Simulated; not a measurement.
# TiPd: response to strain

TiPd is deformed so: zz strain of -1 %. What stress and forces result, by LAPW, PAW and all-electron datasets made for the crystal?

Program: an electronic-structure code. Level of theory: DFT PBEsol, scalar-relativistic. These are calculated values, not measurements.

## 1. The system as given

The structure is cubic, space group Pm-3m (No. 221). The conventional cell has a = 3.180 Å, b = 3.180 Å, c = 3.180 Å, α = 90.00°, β = 90.00°, γ = 90.00°. Ti (site symmetry m-3m) has 8 Pd at 2.75 Å as nearest neighbours. Pd (site symmetry m-3m) is surrounded by 8 Ti at 2.75 Å.

Structure file:

```xyz
2
Lattice="3.1800 0.0000 0.0000 0.0000 3.1800 0.0000 0.0000 0.0000 3.1800" Properties=species:S:1:pos:R:3 pbc="T T T"
Ti    1.5900    1.5900    1.5900
Pd    0.0000    0.0000    0.0000
```

Atoms are numbered in the order of the input: Ti1, Pd2.

## 2. The deformed structure

Space group Pm-3m before, P4/mmm after.

## 3. LAPW, all electrons

The input, input.yaml:

```yaml
crystal:
  lattice:
    - [3.18, 0.0, 0.0]
    - [0.0, 3.18, 0.0]
    - [0.0, 0.0, 3.1482]
  atoms:
    - { symbol: Ti, position: [0.5, 0.5, 0.5] }
    - { symbol: Pd, position: [0.0, 0.0, 0.0] }
kpoints:
  mp_grid: { grid: [13, 13, 13] }
  band_path:
    path:
      - [0.0, 0.0, 0.0]
      - [0.0, 0.5, 0.0]
      - [0.5, 0.5, 0.0]
      - [0.0, 0.0, 0.0]
      - [0.0, 0.0, 0.5]
      - [0.0, 0.5, 0.5]
      - [0.5, 0.5, 0.5]
      - [0.0, 0.0, 0.5]
      - [0.0, 0.5, 0.0]
    npoints: 5
scf:
  occupations: { method: fermi_dirac, width: 0.08 }
hamiltonian:
  xc: pbesol
  pseudopotentials: { kind: all_electron, lapw: { basis_error: 0.0005 } }
output:
  forces: true
  stress: true
  eigenvalues: true
```

Command:

```bash
dft run input.yaml --threads 1 --pin off --max-ram 3072MiB --backend cpu --events-out ev --progress --plain --runs-dir out
```

Log, cut to the lines that bear on the results:

```text
LAPW: plane waves up to 8.482 Å⁻¹, error target 5.0e-4 eV per atom; small_component_spin mean_spin; Ti in spheres of 1.342 Å, 12 of its electrons in bands, Dirac shells []; Pd in spheres of 1.403 Å, 28 of its electrons in bands, Dirac shells []
[...]
Pseudopotentials: kind: all_electron
Pseudopotential: Ti, LAPW, valence charge 12, Koelling and Harmon's equation, gaussian nucleus
Pseudopotential: Pd, LAPW, valence charge 28, Koelling and Harmon's equation, gaussian nucleus
Functional definition: PBEsol
[...]
Crystal: 2 atoms, lattice volume = 31.836 Å³
Basis set: ecut = 274.0897151397489 eV, 341 PW (Γ), exchange–correlation at level 2
Bands: 24, of which v1, the nominal top of the filled ones, is band 20 counted from 1 (19 counted from 0)
Symmetry: 16 space group operations
Space group: P4/mmm (ITA 123), of the structure as read, at distance tolerance 3.2e-5 Å
k-points: 196 of 2197
[...]
SCF iter   1: F=—  HF=-160454.200666 eV  |F-HF|=—  |Δ(HF+E_count)|=         —  Δρ=1.85e-1  dr2=1.95e1  ethr=4.87e-2  ⟨swp⟩=2.0  Hψ=30681  notcnv=0
[...]
the basis was enlarged: its passes take 181.9 KiB over the memory plan, 1 of 1 planned eigensolver slots
[...]
SCF iter  13: F=-160449.042735 eV  HF=-160449.042735 eV  |F-HF|=5.82e-11  |Δ(HF+E_count)|=   1.54e-8  Δρ=1.25e-6  dr2=4.32e-10  ethr=1.13e-10  ⟨swp⟩=2.0  Hψ=14410  notcnv=0
[...]
NSCF: frozen V_eff on 41 k-points
SCF converged after 13 iterations
Free energy (F): -160449.042735 eV
[...]
E sigma→0 (E₀):  -160449.010242 eV
Entropy (-TS):   -0.064986 eV (-32.493 meV/atom)
Fermi energy:    18.010774 eV
[...]
--- Forces (eV/Å), atoms counted from 1 ---
  atom   1  Ti     0.00000000    -0.00000000     0.00000000
  atom   2  Pd    -0.00000000     0.00000000     0.00000000
[...]
--- Stress (GPa, compression-positive) ---
       -5.307635       0.000000       0.000000
        0.000000      -5.307635       0.000000
        0.000000       0.000000      -5.685544
  P = ⅓ Tr σ = -5.4336 GPa (-54.336 kbar)
--- Band table (eV; the first three rows and the last of 196) ---
  k-point 0: bands = ["-307.4459", "-307.4437", "-307.4437", "-307.4336", "-307.4317", "-67.0258", "-39.2526", "-32.7479", "-32.7479", "-32.7441", "-15.5176", "-15.5176", "-15.5011", "10.6316", "12.8484", "12.8556", "14.9523", "15.0022", "15.0022", "18.4400", "18.5046", "20.1690", [...]
[...]
```

Wall time 49 s (1 thread of Intel Xeon Platinum 8488C (Sapphire Rapids), shared host); peak memory 0.78 GiB.

This run gives: pressure -5.43 GPa; no gap.

## 4. PAW on the default files

The input, input.yaml:

```yaml
crystal:
  lattice:
    - [3.18, 0.0, 0.0]
    - [0.0, 3.18, 0.0]
    - [0.0, 0.0, 3.1482]
  atoms:
    - { symbol: Ti, position: [0.5, 0.5, 0.5] }
    - { symbol: Pd, position: [0.0, 0.0, 0.0] }
kpoints:
  mp_grid: { grid: [13, 13, 13] }
scf:
  occupations: { method: fermi_dirac, width: 0.08 }
hamiltonian:
  xc: pbesol
  pseudopotentials: { kind: paw }
output:
  forces: true
  stress: true
  eigenvalues: true
  efg: { contact_densities: true }
  write_density: true
  write_potential: true
  elf: true
  volumetric_format: npy
```

Command:

```bash
dft run input.yaml --threads 1 --pin off --max-ram 3072MiB --backend cpu --events-out ev --progress --plain --runs-dir out
```

Log:

```text
Pd: output.efg is read without spin–orbit coupling, which moves field gradients at and beside such atoms by some per cent and up to a factor of two; PAW files take it under magnetization.noncollinear and magnetization.spin_orbit
Engine: dft
Pseudopotentials: kind: paw
Pseudopotential: Ti, paw, valence charge 12, recommended cutoff 420 eV (normal)
Pseudopotential: Pd, paw, valence charge 18, recommended cutoff 420 eV (normal)
Functional definition: PBEsol
  exchange = pbesol_x
  correlation = pbesol_c
Crystal: 2 atoms, lattice volume = 31.836 Å³
Basis set: ecut = 420 eV, 619 PW (Γ), exchange–correlation on 48×48×48 points (8 copies of the dense FFT grid, shifted against one another)
Bands: 19, of which v1, the nominal top of the filled ones, is band 15 counted from 1 (14 counted from 0)
Symmetry: 16 space group operations
Space group: P4/mmm (ITA 123), of the structure as read, at distance tolerance 3.2e-5 Å
k-points: 196 of 2197
Non-local potential: Ti, projectors of the file, l = 0: 3, l = 1: 2, l = 2: 3, l = 3: 1
Non-local potential: Pd, projectors of the file, l = 0: 2, l = 1: 2, l = 2: 2, l = 3: 1
PAW form: soft (Blöchl's): semilocal exchange-correlation on the pseudo side does not see the compensation charge
PAW frozen core: Ti, regenerated for the run's functional, and the local potential with it (the file was generated under x = pbe(κ = 0.804, μ = 0.2195149727645171), c = pbe(β = 0.06672455060314922))
PAW frozen core: Pd, regenerated for the run's functional, and the local potential with it (the file was generated under x = pbe(κ = 0.804, μ = 0.2195149727645171), c = pbe(β = 0.06672455060314922))
PAW one-centre angular grid: Ti, 590 points (default); XC on 64 Gauss nodes
PAW one-centre angular grid: Pd, 590 points (default); XC on 64 Gauss nodes
Initial density: superposition of atomic densities (neutral atoms: chi_scale 0, normalization atom), corrected by the library's trained network
Initial wavefunctions: pseudopotential atomic-orbital guess
Functional: x = pbesol(κ = 0.804, μ = 0.12345679012345678), c = pbesol(β = 0.046)
SCF iter   1: F=—  HF=-9381.526910 eV  |F-HF|=—  |Δ(HF+E_count)|=         —  Δρ=9.29e-3  dr2=2.65e-2  ethr=1.77e-3  ⟨swp⟩=4.8  Hψ=15081  notcnv=0
preconditioner: auto → none  [metal: Δε(μ)=0.004 eV  Ē_g=4.596 eV  σ=0.080 eV  W_gap=0.01  n_scr=6 (ndim 8)  ℏωp=24.6 eV  f_vac=0.000  D(μ)=3.01/eV (n_scr^D=32)  sad-step TF]
SCF iter   2: F=—  HF=-9381.521898 eV  |F-HF|=—  |Δ(HF+E_count)|=   5.01e-3  Δρ=3.69e-3  dr2=4.44e-3  ethr=8.84e-5  ⟨swp⟩=2.4  Hψ=6536  notcnv=0
SCF iter   3: F=—  HF=-9381.520727 eV  |F-HF|=—  |Δ(HF+E_count)|=   1.17e-3  Δρ=3.76e-4  dr2=4.93e-5  ethr=1.48e-5  ⟨swp⟩=2.0  Hψ=5106  notcnv=0
SCF iter   4: F=—  HF=-9381.520719 eV  |F-HF|=—  |Δ(HF+E_count)|=   8.06e-6  Δρ=6.73e-5  dr2=9.80e-7  ethr=1.64e-7  ⟨swp⟩=2.5  Hψ=6105  notcnv=0
iter 5 did not close the SCF: its close was put off for the readings that it lacked (scf_convergence_deferred on its scf_iter line)
SCF iter   5: F=-9381.520719 eV  HF=-9381.520719 eV  |F-HF|=1.69e-8  |Δ(HF+E_count)|=   2.28e-8  Δρ=1.23e-5  dr2=4.34e-8  ethr=3.27e-9  ⟨swp⟩=2.3  Hψ=6196  notcnv=0
SCF iter   6: F=-9381.520719 eV  HF=-9381.520719 eV  |F-HF|=2.46e-9  |Δ(HF+E_count)|=   2.95e-9  Δρ=3.35e-6  dr2=3.60e-9  ethr=1.45e-10  ⟨swp⟩=4.5  Hψ=20770  notcnv=0
SCF 1 converged in 6 iterations: F = -9381.520719 eV  dr2 = 3.60e-9
SCF converged after 6 iterations
Free energy (F): -9381.520719 eV
Harris-Foulkes:  -9381.520719 eV  (|F-HF|=2.46e-9)
Internal energy: -9381.455716 eV  (E = F + TS)
E sigma→0 (E₀):  -9381.488217 eV
Entropy (-TS):   -0.065002 eV (-32.501 meV/atom)
Fermi energy:    17.004132 eV
--- Per-component energies (eV) ---
  E_band       = -326.816755
  E_kinetic    = 784.857899
  E_local      = -2730.797188  (includes V_loc(G=0)·N_el)
  E_nonlocal   = 226.014912
  E_hartree    = 1112.615591
  E_xc         = -265.032112
  E_vxc        = -333.519745  (∫ρ·V_xc dr)
  E_paw        = -4706.095663  (= ΣΔE_a)
  E_vpaw       = -498.603847  (= ΣTr[D̂ρ^β])
  E_aug_tail   = 0.000319  (compensation charges beyond the density's cutoff)
  E_ewald      = -3803.461382
  E_core_change = 0.441908  (= ΣΔE_core)
  E_smearing   = -0.065002  (= −TS)
  E_closure    = 0.000000  (closes the sum)
  Σ components = -9381.520719   (vs F -9381.520719, Δ=0.00e0)
--- Forces (eV/Å), atoms counted from 1 ---
  atom   1  Ti    -0.00000000    -0.00000000     0.00000000
  atom   2  Pd    -0.00000000     0.00000000     0.00000000
  max |Σ_I F_I| component: 6.31e-30 eV/Å
--- Stress (GPa, compression-positive) ---
       -5.283522       0.000000       0.000000
        0.000000      -5.283522       0.000000
        0.000000       0.000000      -5.662080
  P = ⅓ Tr σ = -5.4097 GPa (-54.097 kbar)
--- PAW observables at the nuclei: V_zz in 10²¹ V/m², potentials from the cell's mean, atoms counted from 1 ---
  atom   1  Ti V_zz =    -0.034613   η = 0.0000   by run symmetry: allowed
            electrostatic potential = -2534.513996 V   contact ρ = 56642.414280 e/Å³
  atom   2  Pd V_zz =    -0.099820   η = 0.0000   by run symmetry: allowed
            electrostatic potential = -7251.165102 V   contact ρ = 864385.482549 e/Å³
--- Band table (eV; the first three rows and the last of 196) ---
  k-point 0: bands = ["-68.0453", "-40.2588", "-33.7628", "-33.7628", "-33.7590", "-16.5225", "-16.5225", "-16.5059", "9.6260", "11.8447", "11.8520", "13.9458", "13.9957", "13.9957", "17.4329", "17.4975", "19.1629", "19.1676", "19.1676"]
  k-point 1: bands = ["-68.0451", "-40.2581", "-33.7626", "-33.7626", "-33.7616", "-16.5220", "-16.5220", "-16.5164", "9.7358", "11.8858", "11.9164", "13.9668", "13.9745", "13.9745", "17.4322", "17.4606", "19.0150", "19.0150", "19.1290"]
  k-point 2: bands = ["-68.0447", "-40.2560", "-33.7686", "-33.7618", "-33.7618", "-16.5452", "-16.5205", "-16.5205", "10.0560", "12.0047", "12.1003", "13.9165", "13.9165", "14.0266", "17.2462", "17.5269", "18.6431", "18.6431", "19.0337"]
  k-point 195: bands = ["-68.0380", "-40.2163", "-33.7991", "-33.7969", "-33.7969", "-16.6487", "-16.6484", "-16.6481", "12.5836", "12.6184", "12.6420", "14.8355", "14.8627", "15.2470", "15.5773", "15.6103", "19.2905", "19.3362", "23.6754"]
```

Wall time 6.4 s (1 thread of Intel Xeon Platinum 8488C (Sapphire Rapids), shared host); peak memory 0.48 GiB.

Read from it: pressure -5.41 GPa; no gap; Vzz Ti1 -0.03 (η = 0.00), Pd2 -0.10 (η = 0.00) (10²¹ V/m²).

Density in a lattice plane of the grid's cell (edges 3.18 and 3.15 Å, at 0.000 of the third edge), which holds Pd.

Ten even steps from ' ' (0.15 e/Å³) to '@' (13.97 e/Å³):
```
@@@@%%**==::..                      ..::==**%%@@
%%##**++--::                          ::--++**##
**++==--::..                          ..::--==++
----::....                              ....::--
......                                      ....
                                                
                                                
                                                
                                                
                                                
                                                
                                                
                                                
                                                
......                                      ....
----::....                              ....::--
**++==--::..                          ..::--==++
%%##**++--::                          ::--++**##
@@@@%%**==::..                      ..::==**%%@@
@@@@%%##++--..                      ..--++##%%@@
```
Columns run along the first of these edges and rows up along the second, over one cell in 24 and 20 even steps from the bottom left corner. Atoms in the plane (fractional): Pd at (0.00, 0.00).

ELF in the same plane.

Ten even steps from '0' (0.22) to '9' (0.53):
```
246999731001110013799964
678998521012221012589987
999986421122322112468999
999864211233333211246899
776532112334443321123567
332211123444444432111223
000011234433333443211000
000122344332223344322100
111233443321112334433211
112233443211011234433221
111233443321112334433211
000122344332223344322100
000011234433333443211000
332211123444444432111223
776532112334443321123567
999864211233333211246899
999986421122322112468999
678998521012221012589987
246999731001110013799964
025899741001110014799852
```
Columns run along the first of these edges and rows up along the second, over one cell in 24 and 20 even steps from the bottom left corner. Atoms in the plane (fractional): Pd at (0.00, 0.00).

Both are smooth fields of the valence electrons: close to the nuclei they are not physical.

## 5. Datasets made for this crystal

Edit input.yaml of step 4 so:

```diff
@@ -14,3 +14,3 @@
   xc: pbesol
-  pseudopotentials: { kind: paw }
+  pseudopotentials: { kind: all_electron, datasets: crystal }
 output:
@@ -20,5 +20 @@
   efg: { contact_densities: true }
-  write_density: true
-  write_potential: true
-  elf: true
-  volumetric_format: npy
```

Command:

```bash
dft run input.yaml --threads 1 --pin off --max-ram 3072MiB --backend cpu --events-out ev --progress --plain --runs-dir out
```

Log, cut to the lines that bear on the results:

```text
[...]
band count auto-derived: 13 (N_el = 14.0; filled up to band 7; 11 by the electrons, moments and atoms)
Pd: output.efg is read without spin–orbit coupling, which moves field gradients at and beside such atoms by some per cent and up to a factor of two; PAW files take it under magnetization.noncollinear and magnetization.spin_orbit
[...]
Pseudopotentials: kind: all_electron
Pseudopotential: Ti, paw, valence charge 12, recommended cutoff 260 eV (normal), Koelling and Harmon's equation, gaussian nucleus
Pseudopotential: Pd, paw, valence charge 18, recommended cutoff 260 eV (normal), Koelling and Harmon's equation, gaussian nucleus
Functional definition: PBEsol
[...]
Crystal: 2 atoms, lattice volume = 31.836 Å³
Basis set: ecut = 260 eV, 305 PW (Γ), exchange–correlation on 36×36×36 points (8 copies of the dense FFT grid, shifted against one another)
[...]
  atom   1  Ti     0.00000000     0.00000000     0.00000000
  atom   2  Pd    -0.00000000     0.00000000     0.00000000
[...]
--- Stress (GPa, compression-positive) ---
       -5.304338       0.000000       0.000000
        0.000000      -5.304338       0.000000
        0.000000       0.000000      -5.682247
  P = ⅓ Tr σ = -5.4303 GPa (-54.303 kbar)
  It holds what live shells' own plane waves past their cutoff add
--- PAW observables at the nuclei: V_zz in 10²¹ V/m², potentials from the cell's mean, atoms counted from 1 ---
  atom   1  Ti V_zz =    -0.045315   η = 0.0000   by run symmetry: allowed
            electrostatic potential = -2533.058205 V   contact ρ = 56689.350218 e/Å³
  atom   2  Pd V_zz =    -0.095585   η = 0.0000   by run symmetry: allowed
            electrostatic potential = -7249.369572 V   contact ρ = 864387.437414 e/Å³
--- Band table (eV; the first three rows and the last of 196) ---
  k-point 0: bands = ["10.6316", "12.8484", "12.8556", "14.9525", "15.0024", "15.0024", "18.4400", "18.5046", "20.1690", "20.1736", "20.1736"]
[...]
```

Wall time 19 s (1 thread of Intel Xeon Platinum 8488C (Sapphire Rapids), shared host); peak memory 0.65 GiB.

Result: pressure -5.43 GPa; no gap; Vzz Ti1 -0.05 (η = 0.00), Pd2 -0.10 (η = 0.00) (10²¹ V/m²).

## 6. Side by side

Stress (GPa, compression positive):

```csv
method,xx,yy,zz,yz,xz,xy
LAPW,-5.31,-5.31,-5.69,0.00,0.00,0.00
PAW,-5.28,-5.28,-5.66,0.00,0.00,0.00
crystal datasets,-5.30,-5.30,-5.68,0.00,0.00,0.00
```

| method | pressure (GPa) | Vzz Ti1 (10²¹ V/m²) | Vzz Pd2 (10²¹ V/m²) | SCF cycles, all passes |
| --- | --- | --- | --- | --- |
| LAPW | -5.43 | – | – | 13 |
| PAW | -5.41 | -0.03 | -0.10 | 6 |
| crystal datasets | -5.43 | -0.05 | -0.10 | 11 |

## 7. Outcome

| quantity | value |
| --- | --- |
| pressure | LAPW -5.43, PAW -5.41, crystal datasets -5.43 GPa |
| largest shear or deviatoric stress (LAPW) | 0.25 GPa |

**Reading.** The largest part of the stress beyond the pressure is 0.25 GPa in size, in the zz component; the atoms are carried along and not relaxed. No run of the undeformed cell stands beside it, so the pressure holds what the given cell had before the change. PAW: stress within 0.02 GPa of LAPW. Crystal datasets: stress within 0.01 GPa of LAPW.
